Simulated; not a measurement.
**VCo: single points about a listed cell**

A set of self-consistent runs on VCo under moves of single atoms, further strains and shifts, to map its energy surface near the listed cell.

Program: an electronic-structure code. Level of theory: DFT PBEsol, scalar-relativistic, plane waves, PAW. These are calculated values, not measurements.

## (1) Starting point

Symmetry: Pm-3m, No. 221, cubic system. The conventional cell has a = 2.890 Å, b = 2.890 Å, c = 2.890 Å, α = 90.00°, β = 90.00°, γ = 90.00°. Around V (site symmetry m-3m) lie 8 Co at 2.50 Å. Co (site symmetry m-3m) is surrounded by 8 V at 2.50 Å.

As a file:

```cif
data_structure
_symmetry_space_group_name_H-M 'P 1'
_symmetry_Int_Tables_number 1
_cell_length_a 2.8904
_cell_length_b 2.8904
_cell_length_c 2.8904
_cell_angle_alpha 90.000
_cell_angle_beta 90.000
_cell_angle_gamma 90.000
_cell_volume 24.15
loop_
_atom_site_label
_atom_site_type_symbol
_atom_site_fract_x
_atom_site_fract_y
_atom_site_fract_z
_atom_site_occupancy
V1 V 0.00000 0.00000 0.00000 1
Co1 Co 0.50000 0.50000 0.50000 1
```

The structure comes from the Materials Project (structure only).

## (2) A change within a subgroup

What differs from the listed cell: strain xx, yy, zz, yz, xz, xy = -1.0, -2.5, -1.0, +0.0, +0.0, +0.0 %; atoms moved by 0.25 Å root mean square, at most 0.25 Å.

The input, input.yaml:

```yaml
crystal:
  lattice:
    - [2.860511803, 0.0, 0.0]
    - [0.0, 2.817155387, 0.0]
    - [0.0, 0.0, 2.860511803]
  atoms:
    - { symbol: V, position: [0.0, 0.0864923891, 0.0], spin: 0.63 }
    - { symbol: Co, position: [0.5, 0.4135076109, 0.5], spin: 1.37 }
basis:
  ecutwfc: 420
kpoints:
  mp_grid: { grid: [14, 14, 14] }
hamiltonian:
  xc: pbesol
scf:
  occupations: { method: gaussian, width: 0.1 }
output:
  forces: true
  stress: true
  eigenvalues: true
  populations: true
magnetization:
  spin_polarized: true
```

Launch:

```
> dft run input.yaml --threads 1 --pin off --max-ram 2560MiB --backend cpu --events-out ev --progress --plain --runs-dir out
```

The program printed, shortened:

```text
Warning: RAYON_NUM_THREADS=1 ignored (pool sized by the plan → 1); use --threads N
[...]
Pseudopotentials: kind: paw
Pseudopotential: V, paw, valence charge 13, recommended cutoff 420 eV (normal), V.paw
Pseudopotential: Co, paw, valence charge 17, recommended cutoff 420 eV (normal), Co.paw
Functional definition: PBEsol
[...]
Crystal: 2 atoms, lattice volume = 23.051 Å³
Basis set: ecut = 420 eV, 461 PW (Γ), exchange–correlation on 40×40×40 points (8 copies of the dense FFT grid, shifted against one another)
Bands: 20, of which v1, the nominal top of the filled ones, is band 15 counted from 1 (14 counted from 0)
Symmetry: 8 space group operations
Space group: P4mm (ITA 99), of the structure as read, at distance tolerance 2.8e-5 Å
Magnetic group: BNS 99.163 (UNI 823), of the structure as read, at distance tolerance 2.8e-5 Å
k-points: 288 of 2744 (time reversal used)
[...]
Starting moments: Σ|m| = 2 μB on 2 of 2 sites
[...]
SCF iter   1: F=—  HF=-7977.602949 eV  |F-HF|=—  |Δ(HF+E_count)|=         —  Δρ=1.20e-1 (↑1.20e-1 ↓4.53e-2)  dr2=2.50e0  dr2_m=9.49e-1  M=0.750 μB ∫|m|=0.769 μB  β_m=0.30  ethr=3.10e-3  ⟨swp⟩=3.5  Hψ=42555  notcnv=0
[...]
SCF iter  14: F=-7977.918346 eV  HF=-7977.918346 eV  |F-HF|=4.28e-8  |Δ(HF+E_count)|=   1.33e-9  Δρ=7.93e-6 (↑6.66e-6 ↓7.93e-6)  dr2=4.66e-8  dr2_m=8.93e-11  M=0.336 μB ∫|m|=0.340 μB  ethr=1.14e-10  ⟨swp⟩=3.0  Hψ=29284  notcnv=0
[...]
SCF converged after 14 iterations
Magnetization: 0.3358 μB (15.1679 up, 14.8321 down)
Absolute magnetization: 0.3401 μB (∫|ρ↑−ρ↓|, with the PAW one-centre terms)
Spin contamination: 0.0083 ħ² per cell (⟨S²⟩ above its minimum at these occupations)
Per-site moments (μB) at R_I (Å): [(0.06898301146876885, 0.9168243237550868), (0.24168196667609682, 0.9168243237550868)]
Free energy (F): -7977.918346 eV
[...]
E sigma→0 (E₀):  -7977.910560 eV
Entropy (-TS):   -0.015572 eV (-7.786 meV/atom)
Fermi energy:    18.963977 eV
[...]
--- Forces (eV/Å), atoms counted from 1 ---
  atom   1  V     -0.00000000    -2.20630922     0.00000000
  atom   2  Co     0.00000000     2.20620673     0.00000000
[...]
--- Stress (GPa, compression-positive) ---
       18.419706      -0.000000       0.000000
        0.000000       3.893898       0.000000
        0.000000       0.000000      18.419706
  P = ⅓ Tr σ = 13.5778 GPa (135.778 kbar)
--- Band table (eV; the first three rows and the last of 576) ---
  k-point 0 ↑: bands = ["-76.1808", "-45.2337", "-39.6627", "-39.6627", "-39.4985", "-19.0964", "-19.0964", "-18.9973", "10.6145", "13.7084", "15.0258", "16.2174", "17.4379", "17.4379", "17.9445", "19.8637", "20.5926", "20.5926", "21.6332", "28.7450"]
[...]
--- Löwdin populations: 2 sites ---
  site symbol       q [e]    m [muB]
     0      V     12.8533     0.0957
     1     Co     16.8202     0.2419
  spilling = 0.010883 (of n_electrons = 30.000000)
```

Wall time 44 s (1 thread of Arm Neoverse V2, shared host); peak memory 0.56 GiB.

By site:

| atom | moment in the atom's sphere (μB) | Löwdin electrons |
| --- | --- | --- |
| V1 | 0.07 | 12.85 |
| Co2 | 0.24 | 16.82 |

The Löwdin counts miss 0.33 of the 30 electrons, which the atomic orbitals do not span, so they are no charges.

## (3) One atom moved

What differs from the listed cell: atom 2 (Co) moved by 0.23 Å.

The input, input.yaml:

```yaml
crystal:
  lattice:
    - [2.89042773, 0.0, 0.0]
    - [0.0, 2.89042773, 0.0]
    - [0.0, 0.0, 2.89042773]
  atoms:
    - { symbol: V, position: [0.0, 0.0, 0.0], spin: 0.63 }
    - { symbol: Co, position: [0.5, 0.5778431502, 0.5], spin: 1.37 }
basis:
  ecutwfc: 420
kpoints:
  mp_grid: { grid: [12, 12, 12] }
hamiltonian:
  xc: pbesol
scf:
  occupations: { method: gaussian, width: 0.1 }
output:
  forces: true
  stress: true
  eigenvalues: true
  populations: true
  write_density: true
  write_potential: true
  elf: true
  volumetric_format: npy
magnetization:
  spin_polarized: true
```

Launch:

```
> dft run input.yaml --threads 1 --pin off --max-ram 2560MiB --backend cpu --events-out ev --progress --plain --runs-dir out
```

The program printed, shortened:

```text
Warning: RAYON_NUM_THREADS=1 ignored (pool sized by the plan → 1); use --threads N
[...]
[... 4 set-up lines as earlier in the session ...]
[...]
Crystal: 2 atoms, lattice volume = 24.148 Å³
Basis set: ecut = 420 eV, 461 PW (Γ), exchange–correlation on 40×40×40 points (8 copies of the dense FFT grid, shifted against one another)
Bands: 20, of which v1, the nominal top of the filled ones, is band 15 counted from 1 (14 counted from 0)
[... 1 set-up line as earlier in the session ...]
Space group: P4mm (ITA 99), of the structure as read, at distance tolerance 2.9e-5 Å
Magnetic group: BNS 99.163 (UNI 823), of the structure as read, at distance tolerance 2.9e-5 Å
k-points: 196 of 1728 (time reversal used)
[...]
Absolute magnetization: 1.8618 μB (∫|ρ↑−ρ↓|, with the PAW one-centre terms)
Spin contamination: 0.0237 ħ² per cell (⟨S²⟩ above its minimum at these occupations)
Per-site moments (μB) at R_I (Å): [(0.5808202610304886, 0.9819066775024676), (1.1640498661700842, 0.9819066775024676)]
Free energy (F): -7978.318975 eV
[...]
E sigma→0 (E₀):  -7978.314150 eV
Entropy (-TS):   -0.009649 eV (-4.824 meV/atom)
Fermi energy:    17.939699 eV
[...]
--- Forces (eV/Å), atoms counted from 1 ---
  atom   1  V     -0.00000000     1.00484381     0.00000000
  atom   2  Co     0.00000000    -1.00485471     0.00000000
[...]
--- Stress (GPa, compression-positive) ---
       -4.299224      -0.000000       0.000000
       -0.000000      -4.538949       0.000000
        0.000000       0.000000      -4.299224
  P = ⅓ Tr σ = -4.3791 GPa (-43.791 kbar)
--- Band table (eV; the first three rows and the last of 392) ---
[... band rows left out ...]
[...]
--- Löwdin populations: 2 sites ---
  site symbol       q [e]    m [muB]
     0      V     12.8445     0.7413
     1     Co     16.7721     1.1186
  spilling = 0.012782 (of n_electrons = 30.000000)
```

It took 29 s on 1 thread of Arm Neoverse V2, shared host; peak memory 0.49 GiB.

By site:

| atom | moment in the atom's sphere (μB) | Löwdin electrons |
| --- | --- | --- |
| V1 | 0.58 | 12.84 |
| Co2 | 1.16 | 16.77 |

The Löwdin counts miss 0.38 of the 30 electrons, which the atomic orbitals do not span, so they are no charges.

Density in a lattice plane of the grid's cell (edges 2.89 and 2.89 Å, at 0.000 of the third edge), which holds V.

Ten even steps from ' ' (0.24 e/Å³) to '@' (16.72 e/Å³):
```
%%%%**++--..                          ..--++**%%
****++--::..                          ..::--++**
====--::..                              ..::--==
::::....                                  ....::
..                                              
                                                
                                                
                                                
                                                
                                                
                                                
                                                
                                                
                                                
..                                              
::::....                                  ....::
====--::..                              ..::--==
****++--::..                          ..::--++**
%%%%**++--..                          ..--++**%%
@@@@##++--::..                      ..::--++##@@
```
Columns run along the first of these edges and rows up along the second, over one cell in 24 and 20 even steps from the bottom left corner. Atoms in the plane (fractional): V at (0.00, 0.00).

ELF in the same plane.

Values, 12 rows by 12 columns:
```
0.73 0.75 0.67 0.37 0.13 0.23 0.33 0.23 0.13 0.37 0.67 0.75
0.72 0.67 0.50 0.24 0.16 0.30 0.39 0.30 0.16 0.24 0.50 0.67
0.44 0.37 0.24 0.17 0.24 0.37 0.42 0.37 0.24 0.17 0.24 0.37
0.14 0.13 0.16 0.24 0.35 0.39 0.39 0.39 0.35 0.24 0.16 0.13
0.21 0.23 0.30 0.37 0.39 0.35 0.33 0.35 0.39 0.37 0.30 0.23
0.31 0.33 0.39 0.42 0.39 0.33 0.31 0.33 0.39 0.42 0.39 0.33
0.21 0.23 0.30 0.37 0.39 0.35 0.33 0.35 0.39 0.37 0.30 0.23
0.14 0.13 0.16 0.24 0.35 0.39 0.39 0.39 0.35 0.24 0.16 0.13
0.44 0.37 0.24 0.17 0.24 0.37 0.42 0.37 0.24 0.17 0.24 0.37
0.72 0.67 0.50 0.24 0.16 0.30 0.39 0.30 0.16 0.24 0.50 0.67
0.73 0.75 0.67 0.37 0.13 0.23 0.33 0.23 0.13 0.37 0.67 0.75
0.66 0.73 0.72 0.44 0.14 0.21 0.31 0.21 0.14 0.44 0.72 0.73
```
Columns run along the first of these edges and rows up along the second, over one cell in 12 and 12 even steps from the bottom left corner. Atoms in the plane (fractional): V at (0.00, 0.00).

Both are smooth fields of the valence electrons: close to the nuclei they are not physical.

Spin density (up less down) in a lattice plane of the grid's cell (edges 2.89 and 2.89 Å, at 0.000 of the third edge), which holds V.

Ten even steps from '0' (0.00 e/Å³) to '9' (0.86 e/Å³):
```
876432110000000001123467
654321100000000000112345
443211000000000000011234
322110000000000000001122
111000000000000000000011
110000000000000000000001
000000000000000000000000
000000000000000000000000
000000000000000000000000
000000000000000000000000
000000000000000000000000
000000000000000000000000
000000000000000000000000
110000000000000000000001
111000000000000000000011
322110000000000000001122
443211000000000000011234
654321100000000000112345
876432110000000001123467
987542110000000001124578
```
Columns run along the first of these edges and rows up along the second, over one cell in 24 and 20 even steps from the bottom left corner. Atoms in the plane (fractional): V at (0.00, 0.00).

Maxima of ELF outside the ion cores: 0.46 on the Co–Co line, 1.5 Å from Co.

Sizes of the forces (eV/Å): V1 1.00, Co2 1.00.

## (4) Summary of results

```
step                        case  energy (meV/atom)  pressure (GPa)  largest force (eV/Å)  gap on the mesh (eV)
        listed cell, run earlier                  0            -7.1                  0.00                  0.00
   2  a change within a subgroup             +253.4            13.6                  2.21                  0.00
   3              one atom moved             +51.6*            -4.4                  1.00                  0.00
```

Energies are counted from the listed cell, with the smearing taken to zero; a star marks another k mesh, which can shift energies by itself, so starred rows don't rank against the others. A gap of 0.00 means none on the mesh at this level.

**Reading.** The listed cell carries -7.1 GPa and forces up to 0.00 eV/Å at this level, so it is not this functional's equilibrium. The comparable points lie above the listed cell. The costliest is step 2, at 253 meV/atom. Among the distorted cells of the listed formula and level the largest force, 2.21 eV/Å, comes in step 2, shared by 2 atoms. The distorted cells of the listed formula and level show no gap on the mesh.
